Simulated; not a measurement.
## Molecular dynamics of Ti₈HAu₈

Input:

```yaml
accuracy: low
crystal:
  lattice:
    - [6.644524, 0.0, 0.0]
    - [0.0, 6.644524, 0.0]
    - [0.0, 0.0, 6.102922]
  atoms:
    - { symbol: Ti, position: [-0.00217017, 0.24974535, 0.86410906] }
    - { symbol: Ti, position: [0.24631125, -4.867e-05, 0.12797441] }
    - { symbol: Au, position: [-0.0021042, 0.24917541, 0.36169245] }
    - { symbol: Au, position: [0.24526253, -4.789e-05, 0.644324] }
    - { symbol: Ti, position: [-0.00217283, 0.7501578, 0.8641078] }
    - { symbol: Ti, position: [0.24365444, 0.49995056, 0.12860164] }
    - { symbol: Au, position: [-0.00210808, 0.75072559, 0.36169087] }
    - { symbol: Au, position: [0.24619777, 0.49995209, 0.64208013] }
    - { symbol: Ti, position: [0.49994929, 0.2518857, 0.86679234] }
    - { symbol: Ti, position: [0.74922966, -4.78e-05, 0.13240198] }
    - { symbol: Au, position: [0.50283036, 0.26804798, 0.35961713] }
    - { symbol: Au, position: [0.75208875, -4.632e-05, 0.640994] }
    - { symbol: Ti, position: [0.4999508, 0.74801742, 0.8667938] }
    - { symbol: Ti, position: [0.75621625, 0.49994621, 0.12926021] }
    - { symbol: Au, position: [0.50283804, 0.73184389, 0.35961721] }
    - { symbol: Au, position: [0.75116005, 0.49994977, 0.64314276] }
    - { symbol: H, position: [0.41864198, -7.937e-05, 0.3987967] }
basis:
  ecutwfc: 420.0
kpoints:
  mp_grid: { grid: [2, 2, 2] }
hamiltonian:
  xc: pbesol
scf:
  occupations: { method: fermi_dirac, width: 0.05 }
  lower_state_search: "off"
md:
  timestep: 0.5
  n_steps: 300
  ensemble: nvt_nose_hoover
  temperature: 1500.0
  initial_velocities: maxwell_boltzmann
  seed: 38325
  nose_hoover: { tau: 200.0, chain_length: 1 }
```

Launched with:

```bash
$ dft run input.yaml --threads 2 --pin off --max-ram 5120MiB --backend cpu --events-out ev --progress --plain --runs-dir out
```

It starts from a partly relaxed structure (largest force component 0.07 eV/Å).

Output, in part (step lines):

```
md step     0: t =     0.00 fs  T =  1500.0 K  F+E_penalty+E_count = -123870.67174761 eV  E_kin = 3.102240 eV  conserved = -123867.56950764 eV  (9 SCF iters)
md step     1: t =     0.50 fs  T =  1499.9 K  F+E_penalty+E_count = -123870.67151976 eV  E_kin = 3.102032 eV  conserved = -123867.56948754 eV  (7 SCF iters)
md step     2: t =     1.00 fs  T =  1498.7 K  F+E_penalty+E_count = -123870.66892785 eV  E_kin = 3.099459 eV  conserved = -123867.56946904 eV  (7 SCF iters)
md step     3: t =     1.50 fs  T =  1496.4 K  F+E_penalty+E_count = -123870.66420124 eV  E_kin = 3.094748 eV  conserved = -123867.56945280 eV  (6 SCF iters)
md step     4: t =     2.00 fs  T =  1493.2 K  F+E_penalty+E_count = -123870.65755126 eV  E_kin = 3.088113 eV  conserved = -123867.56943884 eV  (6 SCF iters)
md step     5: t =     2.50 fs  T =  1489.1 K  F+E_penalty+E_count = -123870.64917048 eV  E_kin = 3.079745 eV  conserved = -123867.56942588 eV  (3 SCF iters)
md step     6: t =     3.00 fs  T =  1484.3 K  F+E_penalty+E_count = -123870.63923427 eV  E_kin = 3.069822 eV  conserved = -123867.56941345 eV  (3 SCF iters)
md step     7: t =     3.50 fs  T =  1478.9 K  F+E_penalty+E_count = -123870.62790349 eV  E_kin = 3.058504 eV  conserved = -123867.56940205 eV  (2 SCF iters)
[... lines left out ...]
md step   300: t =   150.00 fs  T =   996.7 K  F+E_penalty+E_count = -123869.27206079 eV  E_kin = 2.061321 eV  conserved = -123867.56937342 eV  (6 SCF iters)
```

The steps, from the saved trajectory:

```tsv
time (fs)	T (K)	potential energy less start (eV)	conserved less start (meV/atom)
0	1500	0.000	0.00
5	1459	0.085	0.01
10	1370	0.270	0.01
15	1223	0.573	0.00
20	999	1.038	0.02
25	867	1.312	0.01
30	756	1.544	0.01
35	628	1.811	0.01
40	550	1.977	0.01
45	517	2.048	0.01
50	525	2.036	0.01
55	562	1.966	0.01
60	608	1.877	0.01
65	645	1.810	0.01
70	664	1.780	0.01
75	671	1.777	0.01
80	660	1.812	0.01
85	597	1.955	0.01
90	507	2.152	0.02
95	484	2.211	0.01
100	477	2.237	0.01
105	462	2.279	0.01
110	492	2.231	0.01
115	557	2.112	0.01
120	597	2.047	0.00
125	644	1.971	0.02
130	777	1.721	0.00
135	848	1.602	0.01
140	893	1.542	0.01
145	947	1.465	0.01
150	997	1.400	0.01
```

The run went to its last step. The conserved energy stayed within 0.022 meV per atom of its start (net change 0.0079 meV per atom), so the integration is sound. The mean temperature of the second half is 56 % below the set value. A run of 0.15 ps of so small a system gives no equilibrium averages. Limits of this set-up: coarse k mesh, odd electron count without spin, a small cell, in which the defect meets its images, a typed lattice constant that wasn't relaxed here, low accuracy level.

Mean squared displacements from the first frame to the last, about the centre of mass: Ti 0.02 Å², Au 0.04 Å², H 0.59 Å².

Last frame:

```xyz
17
Lattice="6.6445 0.0000 0.0000 0.0000 6.6445 0.0000 0.0000 0.0000 6.1029" Properties=species:S:1:pos:R:3
Ti 0.115 1.723 5.309
Ti 1.472 -0.031 0.866
Au 0.008 1.688 2.143
Au 1.441 -0.197 3.808
Ti -0.230 5.050 5.288
Ti 1.730 3.312 0.851
Au -0.014 4.762 2.094
Au 1.684 3.334 4.047
Ti 3.321 1.722 5.284
Ti 4.941 0.099 0.895
Au 3.319 1.864 2.106
Au 5.065 0.138 3.946
Ti 3.421 5.068 5.240
Ti 5.042 3.269 0.738
Au 3.457 5.039 2.265
Au 4.962 3.235 4.041
H 3.236 0.048 1.815
```

Time of the run: 15 min on 2 threads of INTEL(R) XEON(R) PLATINUM 8581C CPU @ 2.10GHz (Emerald Rapids), with other jobs on the host, peak memory 1.2 GiB.
